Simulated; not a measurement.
# C2H10AlP: single points with varied inputs

How do the results and run time of C2H10AlP respond when the settings are drawn wide?

Program: an electronic-structure code, Gaussian basis. Level of theory: the settings change from run to run. These are calculated values, not measurements.

### 1 The relaxed structure

The structure was relaxed beforehand with PBE0-D4 in a triple-zeta def2 set.

SMILES `[CH3][AlH-]([CH3])[PH3+]`, 14 atoms, charge 0, spin multiplicity 1.

Atoms are counted from 1 here; the program's logs count them from 0.

Bond lengths: C1–Al2 1.973 Å, C1–H5 1.094 Å, C1–H6 1.096 Å, C1–H7 1.095 Å, Al2–C3 1.973 Å, Al2–P4 2.555 Å, Al2–H8 1.608 Å, C3–H9 1.096 Å, C3–H10 1.094 Å, C3–H11 1.095 Å, P4–H12 1.410 Å, P4–H13 1.412 Å, P4–H14 1.410 Å. Angles: Al2–C1–H5 112.9°, Al2–C1–H6 109.7°, Al2–C1–H7 112.7°, H5–C1–H6 106.6°, H5–C1–H7 107.9°, H6–C1–H7 106.6°, C1–Al2–C3 119.4°, C1–Al2–P4 99.7°, C1–Al2–H8 117.8°, C3–Al2–P4 99.7°, C3–Al2–H8 117.8°, P4–Al2–H8 92.7°, Al2–C3–H9 109.7°, Al2–C3–H10 112.9°, Al2–C3–H11 112.7°, H9–C3–H10 106.6°, H9–C3–H11 106.6°, H10–C3–H11 107.9° and more.

### 2 BLYP/cc-pVTZ-DK

This run has charge +1, multiplicity 2, atoms shaken by 0.03 Å.

The input, in.yaml:

```yaml
crystal:
  periodic: [false, false, false]
  atoms:
    - {symbol: C, position_ang: [-1.051125, 1.217614, -1.276968]}
    - {symbol: Al, position_ang: [-0.391596, 0.553189, 0.505325]}
    - {symbol: C, position_ang: [1.414566, 0.927888, 0.999500]}
    - {symbol: P, position_ang: [-0.154861, -1.998269, -0.064935]}
    - {symbol: H, position_ang: [-2.020547, 0.744913, -1.583037]}
    - {symbol: H, position_ang: [-1.278255, 2.231318, -1.182892]}
    - {symbol: H, position_ang: [-0.319163, 0.983209, -1.985261]}
    - {symbol: H, position_ang: [-1.449745, 0.225511, 1.638076]}
    - {symbol: H, position_ang: [1.542381, 1.977723, 1.326748]}
    - {symbol: H, position_ang: [1.814520, 0.262167, 1.876444]}
    - {symbol: H, position_ang: [2.224369, 0.746097, 0.187838]}
    - {symbol: H, position_ang: [0.247576, -2.846091, 1.022744]}
    - {symbol: H, position_ang: [0.688399, -2.437558, -1.054263]}
    - {symbol: H, position_ang: [-1.334076, -2.668838, -0.479535]}
basis:
  gaussian: {orbitals: cc-pVTZ-DK}
total_charge: 1
magnetization: {spin_polarized: true, initial_magnetization: 1}
hamiltonian: {xc: {name: BLYP}}
output: {forces: true}
```

The run is started by

```sh
$ dft run in.yaml --threads 4 --pin off --events-out ev --progress --plain --max-ram 10444MiB
```

Output:

```text
Functional definition: BLYP
  name "BLYP"
  cite "Becke, Phys. Rev. A 38, 3098 (1988) doi:10.1103/PhysRevA.38.3098"
  cite "Lee, Yang & Parr, Phys. Rev. B 37, 785 (1988) doi:10.1103/PhysRevB.37.785"
  parameter beta = 0.0042
  parameter a = 0.04918
  parameter b = 0.132
  parameter c = 0.2533
  parameter d = 0.349
  exchange = b88_x(beta = beta)
  correlation = lyp_c(a = a, b = b, c = c, d = d)
1470 factors; their error is unknown
mean field evaluation 1: about -18119.0547 eV, gradient 7.9e1 eV
mean field evaluation 2: about -17966.7647 eV, gradient 1.4e2 eV
mean field evaluation 4: about -18143.2604 eV, gradient 2.9e1 eV
mean field evaluation 8: about -18148.6116 eV, gradient 5.8e0 eV
mean field evaluation 16: about -18148.9614 eV, gradient 5.1e-1 eV
mean field evaluation 32: about -18148.2156 eV, gradient 7.3e0 eV
mean field -18148.93412067 eV, -666.9610271453 hartree, gradient 2.2e-5 eV, S^2 0.753621; 7 other end points of the search recorded, 0 dependent functions left out
the calculation of the forces begins
reference -18148.93453421 eV, -666.9610423425 hartree; 25, 24 occupied and 243, 244 virtual orbitals, 1470 factors
Total energy: -18148.93453421 eV, -666.9610423425 hartree
Relativity: scalar
Atom 0 at    -1.051125     1.217614    -1.276968 Å, force    -2.634766    -0.685317    -0.789667 eV/Å
Atom 1 at    -0.391596     0.553189     0.505325 Å, force    -0.177651    -1.479911     0.761548 eV/Å
Atom 2 at     1.414566     0.927888     0.999500 Å, force     3.719795    -0.323296     0.050362 eV/Å
Atom 3 at    -0.154861    -1.998269    -0.064935 Å, force    -0.589357    -0.059896     1.062042 eV/Å
Atom 4 at    -2.020547     0.744913    -1.583037 Å, force     0.602375    -0.249792     0.743460 eV/Å
Atom 5 at    -1.278255     2.231318    -1.182892 Å, force     0.089086     2.041909     0.370702 eV/Å
Atom 6 at    -0.319163     0.983209    -1.985261 Å, force     1.680734    -0.333620    -0.885523 eV/Å
Atom 7 at    -1.449745     0.225511     1.638076 Å, force    -0.687621     0.145584    -0.005948 eV/Å
Atom 8 at     1.542381     1.977723     1.326748 Å, force    -0.211165    -0.108429    -0.200199 eV/Å
Atom 9 at     1.814520     0.262167     1.876444 Å, force    -1.184776     0.661785    -1.131553 eV/Å
Atom 10 at     2.224369     0.746097     0.187838 Å, force    -1.209317     0.419454     0.984270 eV/Å
Atom 11 at     0.247576    -2.846091     1.022744 Å, force    -0.106550     0.226970    -0.321248 eV/Å
Atom 12 at     0.688399    -2.437558    -1.054263 Å, force     0.735992    -0.290478    -0.715325 eV/Å
Atom 13 at    -1.334076    -2.668838    -0.479535 Å, force    -0.026779     0.035036     0.077081 eV/Å
Dipole moment:    -0.060766    -0.012895    -0.269265 e Å
```

Run time: 8 s. Hardware: 4 threads of Intel Xeon Platinum 8488C, shared host; peak memory 0.52 GiB.

Largest force 3.734 eV/Å, ⟨S²⟩ 0.754.

### 3 BLYP/aug-cc-pVDZ

The input, in.yaml:

```yaml
crystal:
  periodic: [false, false, false]
  atoms:
    - {symbol: C, position_ang: [-1.045734, 1.178627, -1.250066]}
    - {symbol: Al, position_ang: [-0.391267, 0.517500, 0.490248]}
    - {symbol: C, position_ang: [1.462634, 0.909727, 1.040945]}
    - {symbol: P, position_ang: [-0.163962, -1.968874, -0.050034]}
    - {symbol: H, position_ang: [-1.982251, 0.705728, -1.561047]}
    - {symbol: H, position_ang: [-1.245006, 2.254601, -1.186025]}
    - {symbol: H, position_ang: [-0.316951, 1.042692, -2.055477]}
    - {symbol: H, position_ang: [-1.475742, 0.245296, 1.645832]}
    - {symbol: H, position_ang: [1.540524, 1.955286, 1.360722]}
    - {symbol: H, position_ang: [1.794413, 0.299334, 1.886380]}
    - {symbol: H, position_ang: [2.182672, 0.776751, 0.227249]}
    - {symbol: H, position_ang: [0.244500, -2.835642, 0.984643]}
    - {symbol: H, position_ang: [0.705438, -2.442635, -1.056381]}
    - {symbol: H, position_ang: [-1.322368, -2.667694, -0.447988]}
basis:
  gaussian: {orbitals: aug-cc-pVDZ}
hamiltonian: {xc: {name: BLYP}}
```

Launched as before.

Output:

```text
Functional definition: BLYP
  name "BLYP"
  cite "Becke, Phys. Rev. A 38, 3098 (1988) doi:10.1103/PhysRevA.38.3098"
  cite "Lee, Yang & Parr, Phys. Rev. B 37, 785 (1988) doi:10.1103/PhysRevB.37.785"
  parameter beta = 0.0042
  parameter a = 0.04918
  parameter b = 0.132
  parameter c = 0.2533
  parameter d = 0.349
  exchange = b88_x(beta = beta)
  correlation = lyp_c(a = a, b = b, c = c, d = d)
1774 factors; their error is unknown
mean field evaluation 1: about -18097.8935 eV, gradient 9.6e1 eV
mean field evaluation 2: about -18016.1398 eV, gradient 1.5e2 eV
mean field evaluation 4: about -18120.4131 eV, gradient 1.2e1 eV
mean field evaluation 8: about -18120.9178 eV, gradient 2.5e-1 eV
mean field evaluation 16: about -18120.8749 eV, gradient 3.1e-4 eV
mean field -18120.87488256 eV, -665.9298691641 hartree, gradient 6.1e-5 eV, S^2 0.000000; 0 other end points of the search recorded, 0 dependent functions left out
reference -18120.87549653 eV, -665.9298917269 hartree; 25, 25 occupied and 165, 165 virtual orbitals, 1774 factors
Total energy: -18120.87549653 eV, -665.9298917269 hartree
```

It took 1.8 s on 4 threads of Intel Xeon Platinum 8488C, shared host; peak memory 0.29 GiB.

### 4 LC-wPBE/ANO-RCC-VTZP

Edit in.yaml of step 3 so:

```diff
@@ -18,3 +18,3 @@
 basis:
-  gaussian: {orbitals: aug-cc-pVDZ}
-hamiltonian: {xc: {name: BLYP}}
+  gaussian: {orbitals: ANO-RCC-VTZP}
+hamiltonian: {xc: {name: LC-wPBE}}
```

The command is unchanged.

Output:

```text
Functional definition: LC-wPBE
  name "LC-wPBE"
  cite "Vydrov & Scuseria, J. Chem. Phys. 125, 234109 (2006) doi:10.1063/1.2409292"
  cite "Heyd & Scuseria, J. Chem. Phys. 120, 7274 (2004) doi:10.1063/1.1668634"
  cite "Ernzerhof & Perdew, J. Chem. Phys. 109, 3313 (1998) doi:10.1063/1.476928"
  cite "Perdew, Burke & Ernzerhof, Phys. Rev. Lett. 77, 3865 (1996) doi:10.1103/PhysRevLett.77.3865"
  parent pbe
  parameter omega = 0.4/bohr
  exchange = pbe_x_sr(omega) + exact_x_lr(omega)
  correlation = pbe_c
1720 factors; their error is unknown
734 factors; integrals over basis functions are off by at most 2.5e-5 eV
mean field evaluation 1: about -18147.7230 eV, gradient 5.2e1 eV
mean field evaluation 2: about -18150.9250 eV, gradient 3.6e1 eV
mean field evaluation 4: about -18153.9552 eV, gradient 5.3e-1 eV
mean field evaluation 8: about -18153.9109 eV, gradient 2.1e-1 eV
mean field evaluation 16: about -18153.9110 eV, gradient 2.2e-5 eV
mean field -18153.91099318 eV, -667.1439238366 hartree, gradient 2.2e-5 eV, S^2 0.000000; 0 other end points of the search recorded, 0 dependent functions left out
reference -18153.91099319 eV, -667.1439238370 hartree; 25, 25 occupied and 243, 243 virtual orbitals, 1720 factors
Total energy: -18153.91099319 eV, -667.1439238370 hartree
Relativity: scalar
```

Run time: 6.5 s. Hardware: 4 threads of Intel Xeon Platinum 8488C, shared host; peak memory 0.89 GiB.

### 5 B3LYP/x2c-TZVPPall

Set apart from the defaults: charge +1, multiplicity 2, restricted open-shell orbitals, D3(BJ) with three-body dispersion, the search for lower states set to off.

Edit in.yaml of step 4 so:

```diff
@@ -18,3 +18,6 @@
 basis:
-  gaussian: {orbitals: ANO-RCC-VTZP}
-hamiltonian: {xc: {name: LC-wPBE}}
+  gaussian: {orbitals: x2c-TZVPPall}
+total_charge: 1
+magnetization: {spin_polarized: false, initial_magnetization: 1}
+hamiltonian: {xc: {name: B3LYP}, dispersion: d3bjatm}
+scf: {lower_state_search: off}
```

Same command.

Output:

```text
Functional definition: B3LYP
  name "B3LYP"
  cite "Stephens, Devlin, Chabalowski & Frisch, J. Phys. Chem. 98, 11623 (1994) doi:10.1021/j100096a001"
  cite "Becke, Phys. Rev. A 38, 3098 (1988) doi:10.1103/PhysRevA.38.3098"
  cite "Lee, Yang & Parr, Phys. Rev. B 37, 785 (1988) doi:10.1103/PhysRevB.37.785"
  cite "Vosko, Wilk & Nusair, Can. J. Phys. 58, 1200 (1980) doi:10.1139/p80-159"
  parameter a0 = 0.2
  parameter ax = 0.72
  parameter ac = 0.81
  exchange = (1 - a0 - ax)*slater_x + ax*b88_x + a0*exact_x
  correlation = (1 - ac)*vwn_rpa_c + ac*lyp_c
these checks for a lower state are left out or cut short: stability, starts, cluster_reference, orbital_swaps, neighbouring_geometries, increment
1535 factors; their error is unknown
mean field evaluation 1: about -18129.5827 eV, gradient 9.7e1 eV
mean field evaluation 2: about -18094.8516 eV, gradient 1.3e2 eV
mean field evaluation 4: about -18150.4985 eV, gradient 2.1e1 eV
mean field evaluation 8: about -18151.8839 eV, gradient 4.8e0 eV
mean field evaluation 16: about -18129.5822 eV, gradient 9.7e1 eV
mean field -18152.00133317 eV, -667.0737451257 hartree, gradient 2.3e-6 eV, S^2 0.750000; 0 other end points of the search recorded, 0 dependent functions left out
reference -18152.00164108 eV, -667.0737564411 hartree; 25, 24 occupied and 261, 262 virtual orbitals, 1535 factors
Total energy: -18152.50848761 eV, -667.0923827076 hartree
Relativity: scalar
Checks for a lower state left out: stability, starts, cluster_reference, orbital_swaps, neighbouring_geometries, increment
```

Wall time 5 s (4 threads of Intel Xeon Platinum 8488C, shared host); peak memory 1 GiB.

### 6 wPBEh/def2-SVPD

Edit in.yaml of step 5 so:

```diff
@@ -18,6 +18,4 @@
 basis:
-  gaussian: {orbitals: x2c-TZVPPall}
-total_charge: 1
-magnetization: {spin_polarized: false, initial_magnetization: 1}
-hamiltonian: {xc: {name: B3LYP}, dispersion: d3bjatm}
-scf: {lower_state_search: off}
+  gaussian: {orbitals: def2-SVPD}
+hamiltonian: {xc: {name: wPBEh}}
+output: {forces: true}
```

Same command.

Output:

```text
Functional definition: wPBEh
  name "wPBEh"
  cite "Heyd, Scuseria & Ernzerhof, J. Chem. Phys. 118, 8207 (2003) doi:10.1063/1.1564060"
  cite "Krukau, Vydrov, Izmaylov & Scuseria, J. Chem. Phys. 125, 224106 (2006) doi:10.1063/1.2404663"
  cite "Heyd & Scuseria, J. Chem. Phys. 120, 7274 (2004) doi:10.1063/1.1668634"
  cite "Ernzerhof & Perdew, J. Chem. Phys. 109, 3313 (1998) doi:10.1063/1.476928"
  cite "Perdew, Burke & Ernzerhof, Phys. Rev. Lett. 77, 3865 (1996) doi:10.1103/PhysRevLett.77.3865"
  parent pbe
  parameter a = 0.25
  parameter omega = 0.11/bohr
  exchange = wpbe_x - a*pbe_x_sr(omega) + a*exact_x_sr(omega)
  correlation = pbe_c
1468 factors; their error is unknown
226 factors; integrals over basis functions are off by at most 3.3e-7 eV
mean field evaluation 1: about -18097.4022 eV, gradient 6.5e1 eV
mean field evaluation 2: about -18087.0854 eV, gradient 8.3e1 eV
mean field evaluation 4: about -18107.9505 eV, gradient 2.8e0 eV
mean field evaluation 8: about -18107.9796 eV, gradient 9.4e-2 eV
mean field evaluation 16: about -18108.1037 eV, gradient 5.7e-5 eV
mean field -18108.10372187 eV, -665.4605376653 hartree, gradient 5.7e-5 eV, S^2 0.000000; 0 other end points of the search recorded, 0 dependent functions left out
the calculation of the forces begins
reference -18108.10378831 eV, -665.4605401069 hartree; 25, 25 occupied and 143, 143 virtual orbitals, 1468 factors
Total energy: -18108.10378831 eV, -665.4605401069 hartree
Atom 0 at    -1.045734     1.178627    -1.250066 Å, force     0.065021    -0.067480     0.206523 eV/Å
Atom 1 at    -0.391267     0.517500     0.490248 Å, force    -0.040145    -0.000710     0.043754 eV/Å
Atom 2 at     1.462634     0.909727     1.040945 Å, force    -0.218182    -0.036996    -0.051081 eV/Å
Atom 3 at    -0.163962    -1.968874    -0.050034 Å, force    -0.003259     0.202333     0.027847 eV/Å
Atom 4 at    -1.982251     0.705728    -1.561047 Å, force    -0.222073    -0.098708    -0.091163 eV/Å
Atom 5 at    -1.245006     2.254601    -1.186025 Å, force    -0.048585     0.238510    -0.004438 eV/Å
Atom 6 at    -0.316951     1.042692    -2.055477 Å, force     0.161009    -0.026924    -0.199743 eV/Å
Atom 7 at    -1.475742     0.245296     1.645832 Å, force    -0.021912     0.007141     0.024671 eV/Å
Atom 8 at     1.540524     1.955286     1.360722 Å, force     0.035940     0.229466     0.073190 eV/Å
Atom 9 at     1.794413     0.299334     1.886380 Å, force     0.097808    -0.133381     0.200100 eV/Å
Atom 10 at     2.182672     0.776751     0.227249 Å, force     0.181759    -0.028882    -0.181748 eV/Å
Atom 11 at     0.244500    -2.835642     0.984643 Å, force     0.055940    -0.121551     0.149785 eV/Å
Atom 12 at     0.705438    -2.442635    -1.056381 Å, force     0.124023    -0.064775    -0.143420 eV/Å
Atom 13 at    -1.322368    -2.667694    -0.447988 Å, force    -0.167343    -0.098042    -0.054277 eV/Å
Dipole moment:     0.136551    -0.727930    -0.234875 e Å
```

Wall time 2.2 s (4 threads of Intel Xeon Platinum 8488C, shared host); peak memory 0.48 GiB.

Largest force 0.260 eV/Å, dipole 3.73 D.

### 7 wPBEh/aug-cc-pVTZ

Set apart from the defaults: unrestricted orbitals, relativity set to none.

Edit in.yaml of step 6 so:

```diff
@@ -18,4 +18,4 @@
 basis:
-  gaussian: {orbitals: def2-SVPD}
-hamiltonian: {xc: {name: wPBEh}}
-output: {forces: true}
+  gaussian: {orbitals: aug-cc-pVTZ}
+magnetization: {spin_polarized: true, initial_magnetization: 0}
+hamiltonian: {xc: {name: wPBEh}, pseudopotentials: {relativity: none}}
```

Launched as before.

Output:

```text
Functional definition: wPBEh
  name "wPBEh"
  cite "Heyd, Scuseria & Ernzerhof, J. Chem. Phys. 118, 8207 (2003) doi:10.1063/1.1564060"
  cite "Krukau, Vydrov, Izmaylov & Scuseria, J. Chem. Phys. 125, 224106 (2006) doi:10.1063/1.2404663"
  cite "Heyd & Scuseria, J. Chem. Phys. 120, 7274 (2004) doi:10.1063/1.1668634"
  cite "Ernzerhof & Perdew, J. Chem. Phys. 109, 3313 (1998) doi:10.1063/1.476928"
  cite "Perdew, Burke & Ernzerhof, Phys. Rev. Lett. 77, 3865 (1996) doi:10.1103/PhysRevLett.77.3865"
  parent pbe
  parameter a = 0.25
  parameter omega = 0.11/bohr
  exchange = wpbe_x - a*pbe_x_sr(omega) + a*exact_x_sr(omega)
  correlation = pbe_c
1745 factors; their error is unknown
196 factors; integrals over basis functions are off by at most 1.7e-6 eV
mean field evaluation 1: about -18100.7117 eV, gradient 5.7e1 eV
mean field evaluation 2: about -18081.9701 eV, gradient 7.3e1 eV
mean field evaluation 4: about -18115.8859 eV, gradient 3.7e0 eV
mean field evaluation 8: about -18115.9606 eV, gradient 1.2e-1 eV
mean field evaluation 16: about -18115.9851 eV, gradient 7.2e-5 eV
mean field -18115.98508609 eV, -665.7501724580 hartree, gradient 1.4e-5 eV, S^2 0.000000; 0 other end points of the search recorded, 0 dependent functions left out
reference -18115.98516936 eV, -665.7501755181 hartree; 25, 25 occupied and 397, 397 virtual orbitals, 1745 factors
Total energy: -18115.98516936 eV, -665.7501755181 hartree
```

It took 13 s on 4 threads of Intel Xeon Platinum 8488C, shared host; peak memory 2.4 GiB.

⟨S²⟩ 0.000.

### 8 PBE-QIDH/cc-pVTZ

This run has charge +1, multiplicity 2, relativity set to scalar.

Edit in.yaml of step 7 so:

```diff
@@ -18,4 +18,6 @@
 basis:
-  gaussian: {orbitals: aug-cc-pVTZ}
-magnetization: {spin_polarized: true, initial_magnetization: 0}
-hamiltonian: {xc: {name: wPBEh}, pseudopotentials: {relativity: none}}
+  gaussian: {orbitals: cc-pVTZ}
+total_charge: 1
+magnetization: {spin_polarized: true, initial_magnetization: 1}
+hamiltonian: {xc: {name: PBE-QIDH}, pseudopotentials: {relativity: scalar}}
+output: {forces: true}
```

The command is unchanged.

Output:

```text
Functional definition: PBE-QIDH
  name "PBE-QIDH"
  cite "Brémond, Sancho-García, Pérez-Jiménez & Adamo, J. Chem. Phys. 141, 031101 (2014) doi:10.1063/1.4890314"
  cite "Perdew, Burke & Ernzerhof, Phys. Rev. Lett. 77, 3865 (1996) doi:10.1103/PhysRevLett.77.3865"
  parameter a = 3^(-1/3)
  parameter c = 1/3
  exchange = (1 - a)*pbe_x + a*exact_x
  correlation = (1 - c)*pbe_c + c*(mp2_os + mp2_ss)
1486 factors; integrals over basis functions are off by at most 1.3e-3 eV
mean field evaluation 1: about -18115.3714 eV, gradient 4.4e1 eV
mean field evaluation 2: about -18115.3699 eV, gradient 4.4e1 eV
mean field evaluation 4: about -18125.3728 eV, gradient 6.1e0 eV
mean field evaluation 8: about -18125.7846 eV, gradient 2.2e-1 eV
mean field evaluation 16: about -18125.7856 eV, gradient 5.9e-4 eV
mean field evaluation 32: about -18125.7874 eV, gradient 2.4e-2 eV
mean field evaluation 64: about -18125.5346 eV, gradient 4.1e0 eV
mean field -18125.78792475 eV, -666.1104201341 hartree, gradient 2.0e-6 eV, S^2 0.776758; 3 other end points of the search recorded, 0 dependent functions left out
12 core orbitals not correlated: weight in the atoms' cores, before any rotation towards them, 1.000 or more for the frozen orbitals, at most 0.000 for the correlated occupied ones
reference -18125.78793996 eV, -666.1104206932 hartree; 13, 12 occupied and 243, 244 virtual orbitals, 1486 factors
second order -18.31019863 eV of doubles, -0.00000000 eV of singles
the calculation of the forces begins
Total energy: -18131.89133951 eV, -666.3347164894 hartree
Relativity: scalar
Atom 0 at    -1.045734     1.178627    -1.250066 Å, force    -0.589322     2.536017    -4.735804 eV/Å
Atom 1 at    -0.391267     0.517500     0.490248 Å, force    -0.358472    -2.343337     3.949591 eV/Å
Atom 2 at     1.462634     0.909727     1.040945 Å, force     1.459428     1.529291    -1.289495 eV/Å
Atom 3 at    -0.163962    -1.968874    -0.050034 Å, force    -0.104694    -0.784042    -0.270358 eV/Å
Atom 4 at    -1.982251     0.705728    -1.561047 Å, force     0.131230    -0.886137     1.324363 eV/Å
Atom 5 at    -1.245006     2.254601    -1.186025 Å, force     0.402406    -0.193410     0.879727 eV/Å
Atom 6 at    -0.316951     1.042692    -2.055477 Å, force     0.299245    -0.242630     0.712969 eV/Å
Atom 7 at    -1.475742     0.245296     1.645832 Å, force     0.036436     0.211871    -0.731480 eV/Å
Atom 8 at     1.540524     1.955286     1.360722 Å, force    -0.127277    -0.195834    -0.188993 eV/Å
Atom 9 at     1.794413     0.299334     1.886380 Å, force    -0.978064    -0.489798    -0.098462 eV/Å
Atom 10 at     2.182672     0.776751     0.227249 Å, force    -0.126732     0.121310     0.263522 eV/Å
Atom 11 at     0.244500    -2.835642     0.984643 Å, force    -0.051948     0.339375     0.000992 eV/Å
Atom 12 at     0.705438    -2.442635    -1.056381 Å, force    -0.080565     0.201885     0.114492 eV/Å
Atom 13 at    -1.322368    -2.667694    -0.447988 Å, force     0.088329     0.195441     0.068938 eV/Å
Dipole moment:    -0.045587     0.126356    -0.681293 e Å
```

Wall time 39 s (4 threads of Intel Xeon Platinum 8488C, shared host); peak memory 1.3 GiB.

Largest force 5.404 eV/Å, ⟨S²⟩ 0.777.

(Continued in part 2 of 2.)
